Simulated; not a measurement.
# GeH3S (doublet): r2SCAN, PBE0 over a scan of the distance Ge1–S2, cc-pVDZ, part 2 of 3

Gaussian basis; cc-pVDZ, all electrons in the functionals.

## 12. r2SCAN, 7.704 Å

The input, in.yaml:

```yaml
crystal:
  periodic: [false, false, false]
  atoms:
    - {symbol: Ge, position_ang: [0.363436, -0.098044, 2.915956]}
    - {symbol: S, position_ang: [0.076871, -0.419295, -4.776007]}
    - {symbol: H, position_ang: [-0.517325, 1.074853, 3.417300]}
    - {symbol: H, position_ang: [-0.209975, -1.454110, 3.385865]}
    - {symbol: H, position_ang: [0.286995, 0.896597, -4.943116]}
basis:
  gaussian: {orbitals: cc-pVDZ}
magnetization: {spin_polarized: true, initial_magnetization: 1}
hamiltonian: {xc: {name: r2SCAN}}
output: {forces: true}
```

Run with:

```bash
$ dft run in.yaml --threads 1 --pin off --events-out ev --progress --plain --max-ram 2393MiB
```

Log:

```text
Functional definition: r2SCAN
  name "r2SCAN"
  cite "Furness, Kaplan, Ning, Perdew & Sun, J. Phys. Chem. Lett. 11, 8208 (2020) doi:10.1021/acs.jpclett.0c02405"
  cite "Furness, Kaplan, Ning, Perdew & Sun, J. Phys. Chem. Lett. 11, 9248 (2020) doi:10.1021/acs.jpclett.0c03077"
  parent r2scan
  parameter k0 = 0.174
  parameter k1 = 0.065
  parameter a1 = 4.9479
  exchange = r2scan_x(k0 = k0, k1 = k1, a1 = a1)
  correlation = r2scan_c
651 factors; integrals over basis functions are off by at most 1.0e-3 eV
mean field evaluation 1: about -67389.0881 eV, gradient 2.0e1 eV
mean field evaluation 2: about -67153.0719 eV, gradient 7.5e1 eV
mean field evaluation 4: about -67390.6023 eV, gradient 1.3e1 eV
mean field evaluation 8: about -67390.6005 eV, gradient 1.3e1 eV
mean field evaluation 16: about -67397.0759 eV, gradient 4.2e-1 eV
mean field evaluation 32: about -67397.0790 eV, gradient 1.7e-5 eV
mean field evaluation 64: about -67395.2234 eV, gradient 1.0e1 eV
mean field evaluation 96: about -67397.0777 eV, gradient 2.2e-3 eV
mean field -67397.07898731 eV, -2476.7969694028 hartree, gradient 5.7e-10 eV, S^2 1.047785; 8 other end points of the search recorded, 0 dependent functions left out
the calculation of the forces begins
reference -67397.07900123 eV, -2476.7969699142 hartree; 26, 25 occupied and 34, 35 virtual orbitals, 651 factors
Total energy: -67397.07900123 eV, -2476.7969699142 hartree
Atom 0 at     0.363436    -0.098044     2.915956 Å, force     1.467827     0.248377    -0.983640 eV/Å
Atom 1 at     0.076871    -0.419295    -4.776007 Å, force    -0.070131    -0.432501     0.055563 eV/Å
Atom 2 at    -0.517325     1.074853     3.417300 Å, force    -0.721200    -0.081920     0.479824 eV/Å
Atom 3 at    -0.209975    -1.454110     3.385865 Å, force    -0.746453    -0.166416     0.502834 eV/Å
Atom 4 at     0.286995     0.896597    -4.943116 Å, force     0.069958     0.432461    -0.054580 eV/Å
Dipole moment:    -0.051622     0.197042     0.029221 e Å
```

Wall time 60 s (1 thread of Arm Neoverse V1, shared host).

From the report: ⟨S²⟩ of the determinant 1.048 (pure doublet: 0.75).

From 2.221 Å: +2.989 eV.

## 13. PBE0, 1.739 Å

The input, in.yaml:

```yaml
crystal:
  periodic: [false, false, false]
  atoms:
    - {symbol: Ge, position_ang: [0.031498, 0.011664, 0.525518]}
    - {symbol: S, position_ang: [-0.033187, -0.060851, -1.210765]}
    - {symbol: H, position_ang: [-0.849263, 1.184561, 1.026862]}
    - {symbol: H, position_ang: [-0.541913, -1.344402, 0.995427]}
    - {symbol: H, position_ang: [0.176937, 1.255041, -1.377874]}
basis:
  gaussian: {orbitals: cc-pVDZ}
magnetization: {spin_polarized: true, initial_magnetization: 1}
hamiltonian: {xc: {name: PBE0}}
output: {orbitals: {seedname: orbitals}}
```

The command is unchanged.

Log, shortened:

```text
Functional definition: PBE0
  name "PBE0"
  cite "Adamo & Barone, J. Chem. Phys. 110, 6158 (1999) doi:10.1063/1.478522"
  cite "Perdew, Burke & Ernzerhof, Phys. Rev. Lett. 77, 3865 (1996) doi:10.1103/PhysRevLett.77.3865"
  parent pbe
[...]
652 factors; integrals over basis functions are off by at most 1.4e-3 eV
[...]
mean field -67386.49779616 eV, -2476.4081178002 hartree, gradient 4.6e-5 eV, S^2 0.752307; 0 other end points of the search recorded, 0 dependent functions left out
reference -67386.49781922 eV, -2476.4081186477 hartree; 26, 25 occupied and 34, 35 virtual orbitals, 652 factors
Total energy: -67386.49781922 eV, -2476.4081186477 hartree
```

Wall time 3.2 s (1 thread of Arm Neoverse V1, shared host).

From the report: ⟨S²⟩ of the determinant 0.752 (pure doublet: 0.75).

## 14. PBE0, 1.989 Å

The input, in.yaml:

```yaml
crystal:
  periodic: [false, false, false]
  atoms:
    - {symbol: Ge, position_ang: [0.034353, 0.014865, 0.602149]}
    - {symbol: S, position_ang: [-0.039632, -0.068075, -1.383744]}
    - {symbol: H, position_ang: [-0.846408, 1.187762, 1.103493]}
    - {symbol: H, position_ang: [-0.539058, -1.341201, 1.072058]}
    - {symbol: H, position_ang: [0.170492, 1.247817, -1.550853]}
basis:
  gaussian: {orbitals: cc-pVDZ}
magnetization: {spin_polarized: true, initial_magnetization: 1}
hamiltonian: {xc: {name: PBE0}}
output: {forces: true, orbitals: {seedname: orbitals}}
```

Launched as before.

Log:

```text
Functional definition: PBE0
  name "PBE0"
  cite "Adamo & Barone, J. Chem. Phys. 110, 6158 (1999) doi:10.1063/1.478522"
  cite "Perdew, Burke & Ernzerhof, Phys. Rev. Lett. 77, 3865 (1996) doi:10.1103/PhysRevLett.77.3865"
  parent pbe
  parameter a = 0.25
  parameter kappa = 0.804
  parameter beta = 0.06672455060314922
  exchange = (1 - a)*pbe_x(kappa = kappa, mu = beta*pi^2/3) + a*exact_x
  correlation = pbe_c(beta = beta)
651 factors; integrals over basis functions are off by at most 9.0e-4 eV
mean field evaluation 1: about -67389.1209 eV, gradient 7.7e0 eV
mean field evaluation 2: about -67389.3507 eV, gradient 5.4e0 eV
mean field evaluation 4: about -67389.5243 eV, gradient 2.7e-1 eV
mean field evaluation 8: about -67389.5746 eV, gradient 1.1e-2 eV
mean field evaluation 16: about -67389.5746 eV, gradient 3.8e-5 eV
mean field -67389.57463483 eV, -2476.5211895358 hartree, gradient 3.8e-5 eV, S^2 0.752189; 0 other end points of the search recorded, 0 dependent functions left out
the calculation of the forces begins
reference -67389.57465781 eV, -2476.5211903804 hartree; 26, 25 occupied and 34, 35 virtual orbitals, 651 factors
Total energy: -67389.57465781 eV, -2476.5211903804 hartree
Atom 0 at     0.034353     0.014865     0.602149 Å, force     0.180529     0.144151     5.526321 eV/Å
Atom 1 at    -0.039632    -0.068075    -1.383744 Å, force    -0.185443    -0.441807    -5.572231 eV/Å
Atom 2 at    -0.846408     1.187762     1.103493 Å, force    -0.050064     0.052399     0.149832 eV/Å
Atom 3 at    -0.539058    -1.341201     1.072058 Å, force    -0.012323    -0.051337     0.103826 eV/Å
Atom 4 at     0.170492     1.247817    -1.550853 Å, force     0.067302     0.296594    -0.207748 eV/Å
Dipole moment:     0.022489     0.192852    -0.033468 e Å
```

Run time: 4.1 s. Hardware: 1 thread of Arm Neoverse V1, shared host.

From the report: ⟨S²⟩ of the determinant 0.752 (pure doublet: 0.75).

## 15. PBE0, 2.221 Å

The input, in.yaml:

```yaml
crystal:
  periodic: [false, false, false]
  atoms:
    - {symbol: Ge, position_ang: [0.037001, 0.017833, 0.673218]}
    - {symbol: S, position_ang: [-0.045608, -0.074775, -1.544169]}
    - {symbol: H, position_ang: [-0.843760, 1.190730, 1.174562]}
    - {symbol: H, position_ang: [-0.536410, -1.338233, 1.143127]}
    - {symbol: H, position_ang: [0.164516, 1.241117, -1.711278]}
basis:
  gaussian: {orbitals: cc-pVDZ}
magnetization: {spin_polarized: true, initial_magnetization: 1}
hamiltonian: {xc: {name: PBE0}}
output: {orbitals: {seedname: orbitals}}
```

Same command.

Log, shortened:

```text
Functional definition: PBE0
  name "PBE0"
  cite "Adamo & Barone, J. Chem. Phys. 110, 6158 (1999) doi:10.1063/1.478522"
  cite "Perdew, Burke & Ernzerhof, Phys. Rev. Lett. 77, 3865 (1996) doi:10.1103/PhysRevLett.77.3865"
  parent pbe
[...]
651 factors; integrals over basis functions are off by at most 9.4e-4 eV
[...]
mean field -67390.16705172 eV, -2476.5429604550 hartree, gradient 3.5e-5 eV, S^2 0.752383; 0 other end points of the search recorded, 0 dependent functions left out
reference -67390.16707463 eV, -2476.5429612969 hartree; 26, 25 occupied and 34, 35 virtual orbitals, 651 factors
Total energy: -67390.16707463 eV, -2476.5429612969 hartree
```

It took 3.5 s on 1 thread of Arm Neoverse V1, shared host.

From the report: ⟨S²⟩ of the determinant 0.752 (pure doublet: 0.75).

The fields below are evaluated on a grid from the run's orbitals.

Frontier orbitals at PBE0/cc-pVDZ (alpha spin), with the share of their density that lies nearest to each atom:

```
orbital  energy (eV)                                    lies on
 HOMO-1        -8.13                  S2 68 %; Ge1 18 %; H5 8 %
   HOMO        -6.00                 Ge1 50 %; S2 26 %; H3 12 %
   LUMO         0.16  Ge1 35 %; S2 26 %; H3, H4 about 16 % each
```

ELF in a plane through or near 4 of the atoms.

Ten even steps from ' ' (0.00) to '@' (1.00):
```
                                                        
                                                        
                                                        
              ......            ::------::..            
          ..++##%%##--        ::++**####**==..          
          ==%%@@@@@@##::    ..--##%%%%%%##**::          
        --%%@@@@@@@@@@**....--++##**%%@@%%##--..        
        ++@@@@@@@@@@@@##::--++##::====++##**::..        
        ==%%@@@@@@@@##--::--**%%::##**--**++..          
        ..==%%%%@@**::::....++%%++--==%%%%##::          
            ..::--::..::::..--++++**%%@@@@@@**::        
              ..::++++==------::::==%%@@@@@@%%--        
              ::**@@@@@@@@%%==..  ..++@@@@%%++..        
            ..++@@@@@@@@@@@@**::      --==--..          
            ..++%%@@@@@@@@@@%%::                        
              --%%@@@@@@@@@@**::                        
                --##%%%%%%**::                          
                    ......                              
                                                        
                                                        
```
The map spans 9.1 Å across and 8.1 Å up, centred on the molecule. Atoms in the plane (x, y in Å): S2 (1.3, 0.8), H3 (-0.9, -1.4), H4 (-1.7, 1.0), H5 (2.0, -0.3).

On the surface of density 0.002 e/bohr³ the electrostatic potential runs from -0.71 V near S2 to 1.32 V near H5.

The spin density lies nearest to Ge1 61 %; S2 15 %; H3, H4 about 11 % each.

## 16. PBE0, 2.460 Å

The input, in.yaml:

```yaml
crystal:
  periodic: [false, false, false]
  atoms:
    - {symbol: Ge, position_ang: [0.039732, 0.020894, 0.746521]}
    - {symbol: S, position_ang: [-0.051773, -0.081686, -1.709636]}
    - {symbol: H, position_ang: [-0.841029, 1.193791, 1.247865]}
    - {symbol: H, position_ang: [-0.533679, -1.335172, 1.216430]}
    - {symbol: H, position_ang: [0.158351, 1.234206, -1.876745]}
basis:
  gaussian: {orbitals: cc-pVDZ}
magnetization: {spin_polarized: true, initial_magnetization: 1}
hamiltonian: {xc: {name: PBE0}}
output: {forces: true, orbitals: {seedname: orbitals}}
```

Same command.

Log:

```text
Functional definition: PBE0
  name "PBE0"
  cite "Adamo & Barone, J. Chem. Phys. 110, 6158 (1999) doi:10.1063/1.478522"
  cite "Perdew, Burke & Ernzerhof, Phys. Rev. Lett. 77, 3865 (1996) doi:10.1103/PhysRevLett.77.3865"
  parent pbe
  parameter a = 0.25
  parameter kappa = 0.804
  parameter beta = 0.06672455060314922
  exchange = (1 - a)*pbe_x(kappa = kappa, mu = beta*pi^2/3) + a*exact_x
  correlation = pbe_c(beta = beta)
651 factors; integrals over basis functions are off by at most 9.6e-4 eV
mean field evaluation 1: about -67389.2585 eV, gradient 9.3e0 eV
mean field evaluation 2: about -67388.6591 eV, gradient 1.3e1 eV
mean field evaluation 4: about -67389.8615 eV, gradient 3.2e-1 eV
mean field evaluation 8: about -67389.9093 eV, gradient 6.2e-2 eV
mean field evaluation 16: about -67389.9094 eV, gradient 2.8e-4 eV
mean field -67389.90941113 eV, -2476.5334923380 hartree, gradient 6.3e-5 eV, S^2 0.753292; 0 other end points of the search recorded, 0 dependent functions left out
the calculation of the forces begins
reference -67389.90943406 eV, -2476.5334931806 hartree; 26, 25 occupied and 34, 35 virtual orbitals, 651 factors
Total energy: -67389.90943406 eV, -2476.5334931806 hartree
Atom 0 at     0.039732     0.020894     0.746521 Å, force     0.124225    -0.017564    -1.894497 eV/Å
Atom 1 at    -0.051773    -0.081686    -1.709636 Å, force    -0.035172    -0.322538     1.925497 eV/Å
Atom 2 at    -0.841029     1.193791     1.247865 Å, force    -0.078879     0.063158    -0.034244 eV/Å
Atom 3 at    -0.533679    -1.335172     1.216430 Å, force    -0.065000    -0.085283    -0.026201 eV/Å
Atom 4 at     0.158351     1.234206    -1.876745 Å, force     0.054826     0.362227     0.029445 eV/Å
Dipole moment:     0.022596     0.193158     0.307486 e Å
```

Wall time 3.8 s (1 thread of Arm Neoverse V1, shared host).

From the report: ⟨S²⟩ of the determinant 0.753 (pure doublet: 0.75).

From 2.221 Å: +0.258 eV.

Orbitals, density, ELF and potential are computed afterwards from the orbital file.

Frontier orbitals at PBE0/cc-pVDZ (alpha spin), with the share of their density that lies nearest to each atom:

```
orbital  energy (eV)                                    lies on
 HOMO-1        -7.66                  S2 67 %; Ge1 20 %; H5 8 %
   HOMO        -6.33  Ge1 45 %; S2 32 %; H3, H4 about 10 % each
   LUMO        -0.93  Ge1 40 %; S2 28 %; H3, H4 about 14 % each
```

ELF in a plane through or near 4 of the atoms.

Ten even steps from '0' (0.00) to '9' (1.00):
```
0000000000000000000000000000
0000000000000000000000000000
0000000000000000000000000000
0000000222000000113321000000
0000025898510001357764200000
0000058999730003578886410000
0000299999972025777887510000
0000399999973247423286410000
0000279999632368357355300000
0000036885222248634786300000
0000001232122135568999710000
0000000245543322248999830000
0000000589999630017999710000
0000001799999840002465200000
0000001899999940000000000000
0000000699999830000000000000
0000000147888310000000000000
0000000000111000000000000000
0000000000000000000000000000
0000000000000000000000000000
```
The map spans 9.4 Å across and 8.0 Å up, centred on the molecule. Atoms in the plane (x, y in Å): S2 (1.5, 0.8), H3 (-1.0, -1.4), H4 (-1.7, 1.0), H5 (2.1, -0.4).

log10 of the density (e/Å³) in the same plane.

Values, 10 rows by 14 columns:
```
-4.0 -4.0 -4.0 -4.0 -4.0 -4.0 -4.0 -4.0 -4.0 -4.0 -4.0 -4.0 -4.0 -4.0
-4.0 -4.0 -4.0 -3.5 -3.2 -3.2 -3.4 -3.2 -2.7 -2.5 -2.6 -3.2 -4.0 -4.0
-4.0 -4.0 -3.1 -2.3 -1.7 -1.8 -2.2 -1.9 -1.4 -1.1 -1.3 -2.0 -3.0 -4.0
-4.0 -3.4 -2.5 -1.4 -0.5 -0.7 -1.2 -1.1 -0.3  0.0 -0.4 -1.3 -2.5 -3.8
-4.0 -3.3 -2.4 -1.2 -0.2 -0.2 -0.4 -0.5  0.1  1.7  0.0 -1.1 -2.3 -3.6
-4.0 -3.5 -2.7 -1.8 -0.8  0.0  0.3 -0.6 -0.5 -0.1  0.0 -1.1 -2.4 -3.7
-4.0 -3.9 -3.1 -2.1 -0.9  0.0 -0.2 -1.0 -1.5 -1.1 -1.0 -1.7 -2.9 -4.0
-4.0 -4.0 -3.5 -2.4 -1.4 -0.6 -0.8 -1.7 -2.5 -2.7 -2.6 -3.0 -3.9 -4.0
-4.0 -4.0 -4.0 -3.1 -2.3 -1.9 -2.0 -2.5 -3.3 -3.8 -4.0 -4.0 -4.0 -4.0
-4.0 -4.0 -4.0 -4.0 -3.6 -3.3 -3.4 -3.8 -4.0 -4.0 -4.0 -4.0 -4.0 -4.0
```
The map spans 9.4 Å across and 8.0 Å up, centred on the molecule. Atoms in the plane (x, y in Å): S2 (1.5, 0.8), H3 (-1.0, -1.4), H4 (-1.7, 1.0), H5 (2.1, -0.4).

On the surface of density 0.002 e/bohr³ the electrostatic potential runs from -0.92 V near S2 to 1.38 V near Ge1.

The spin density lies nearest to Ge1 61 %; S2 16 %; H3, H4 about 11 % each.

## 17. PBE0, 2.685 Å

The input, in.yaml:

```yaml
crystal:
  periodic: [false, false, false]
  atoms:
    - {symbol: Ge, position_ang: [0.042301, 0.023775, 0.815488]}
    - {symbol: S, position_ang: [-0.057573, -0.088188, -1.865317]}
    - {symbol: H, position_ang: [-0.838460, 1.196672, 1.316832]}
    - {symbol: H, position_ang: [-0.531110, -1.332291, 1.285397]}
    - {symbol: H, position_ang: [0.152551, 1.227704, -2.032426]}
basis:
  gaussian: {orbitals: cc-pVDZ}
magnetization: {spin_polarized: true, initial_magnetization: 1}
hamiltonian: {xc: {name: PBE0}}
output: {forces: true, orbitals: {seedname: orbitals}}
```

Same command.

Log:

```text
Functional definition: PBE0
  name "PBE0"
  cite "Adamo & Barone, J. Chem. Phys. 110, 6158 (1999) doi:10.1063/1.478522"
  cite "Perdew, Burke & Ernzerhof, Phys. Rev. Lett. 77, 3865 (1996) doi:10.1103/PhysRevLett.77.3865"
  parent pbe
  parameter a = 0.25
  parameter kappa = 0.804
  parameter beta = 0.06672455060314922
  exchange = (1 - a)*pbe_x(kappa = kappa, mu = beta*pi^2/3) + a*exact_x
  correlation = pbe_c(beta = beta)
651 factors; integrals over basis functions are off by at most 9.7e-4 eV
mean field evaluation 1: about -67388.3990 eV, gradient 1.1e1 eV
mean field evaluation 2: about -67384.9071 eV, gradient 2.3e1 eV
mean field evaluation 4: about -67389.3393 eV, gradient 4.9e-1 eV
mean field evaluation 8: about -67389.3896 eV, gradient 9.4e-2 eV
mean field evaluation 16: about -67389.3899 eV, gradient 9.1e-4 eV
mean field -67389.38987360 eV, -2476.5143996858 hartree, gradient 8.3e-5 eV, S^2 0.755927; 0 other end points of the search recorded, 0 dependent functions left out
the calculation of the forces begins
reference -67389.38989671 eV, -2476.5144005351 hartree; 26, 25 occupied and 34, 35 virtual orbitals, 651 factors
Total energy: -67389.38989671 eV, -2476.5144005351 hartree
Atom 0 at     0.042301     0.023775     0.815488 Å, force     0.195968    -0.007291    -2.462944 eV/Å
Atom 1 at    -0.057573    -0.088188    -1.865317 Å, force    -0.028852    -0.337787     2.455061 eV/Å
Atom 2 at    -0.838460     1.196672     1.316832 Å, force    -0.118436     0.071016    -0.034134 eV/Å
Atom 3 at    -0.531110    -1.332291     1.285397 Å, force    -0.106754    -0.113504    -0.018899 eV/Å
Atom 4 at     0.152551     1.227704    -2.032426 Å, force     0.058073     0.387566     0.060916 eV/Å
Dipole moment:     0.021710     0.193403     0.447586 e Å
```

It took 4.3 s on 1 thread of Arm Neoverse V1, shared host.

From the report: ⟨S²⟩ of the determinant 0.756 (pure doublet: 0.75).

From 2.221 Å: +0.777 eV.

## 18. PBE0, 3.016 Å

The input, in.yaml:

```yaml
crystal:
  periodic: [false, false, false]
  atoms:
    - {symbol: Ge, position_ang: [0.046081, 0.028012, 0.916947]}
    - {symbol: S, position_ang: [-0.066105, -0.097753, -2.094341]}
    - {symbol: H, position_ang: [-0.834680, 1.200909, 1.418291]}
    - {symbol: H, position_ang: [-0.527330, -1.328054, 1.386856]}
    - {symbol: H, position_ang: [0.144019, 1.218139, -2.261450]}
basis:
  gaussian: {orbitals: cc-pVDZ}
magnetization: {spin_polarized: true, initial_magnetization: 1}
hamiltonian: {xc: {name: PBE0}}
output: {orbitals: {seedname: orbitals}}
```

The command is unchanged.

Log, shortened:

```text
Functional definition: PBE0
  name "PBE0"
  cite "Adamo & Barone, J. Chem. Phys. 110, 6158 (1999) doi:10.1063/1.478522"
  cite "Perdew, Burke & Ernzerhof, Phys. Rev. Lett. 77, 3865 (1996) doi:10.1103/PhysRevLett.77.3865"
  parent pbe
[...]
651 factors; integrals over basis functions are off by at most 9.9e-4 eV
[...]
mean field -67388.57480364 eV, -2476.4844464172 hartree, gradient 2.8e-5 eV, S^2 0.776083; 4 other end points of the search recorded, 0 dependent functions left out
reference -67388.57482741 eV, -2476.4844472908 hartree; 26, 25 occupied and 34, 35 virtual orbitals, 651 factors
Total energy: -67388.57482741 eV, -2476.4844472908 hartree
```

It took 4.8 s on 1 thread of Arm Neoverse V1, shared host.

From the report: ⟨S²⟩ of the determinant 0.776 (pure doublet: 0.75).

From 2.221 Å: +1.592 eV.

## 19. PBE0, 3.561 Å

The input, in.yaml:

```yaml
crystal:
  periodic: [false, false, false]
  atoms:
    - {symbol: Ge, position_ang: [0.052305, 0.034989, 1.084001]}
    - {symbol: S, position_ang: [-0.080154, -0.113502, -2.471435]}
    - {symbol: H, position_ang: [-0.828456, 1.207886, 1.585345]}
    - {symbol: H, position_ang: [-0.521106, -1.321077, 1.553910]}
    - {symbol: H, position_ang: [0.129970, 1.202390, -2.638544]}
basis:
  gaussian: {orbitals: cc-pVDZ}
magnetization: {spin_polarized: true, initial_magnetization: 1}
hamiltonian: {xc: {name: PBE0}}
output: {orbitals: {seedname: orbitals}}
```

Same command.

Log, shortened:

```text
Functional definition: PBE0
  name "PBE0"
  cite "Adamo & Barone, J. Chem. Phys. 110, 6158 (1999) doi:10.1063/1.478522"
  cite "Perdew, Burke & Ernzerhof, Phys. Rev. Lett. 77, 3865 (1996) doi:10.1103/PhysRevLett.77.3865"
  parent pbe
[...]
652 factors; integrals over basis functions are off by at most 1.0e-3 eV
[...]
mean field -67387.71921204 eV, -2476.4530040057 hartree, gradient 1.7e-5 eV, S^2 0.889989; 4 other end points of the search recorded, 0 dependent functions left out
reference -67387.71923767 eV, -2476.4530049478 hartree; 26, 25 occupied and 34, 35 virtual orbitals, 652 factors
Total energy: -67387.71923767 eV, -2476.4530049478 hartree
```

It took 7.5 s on 1 thread of Arm Neoverse V1, shared host.

From the report: ⟨S²⟩ of the determinant 0.890 (pure doublet: 0.75).

From 2.221 Å: +2.448 eV.

(Continued in part 3 of 3.)
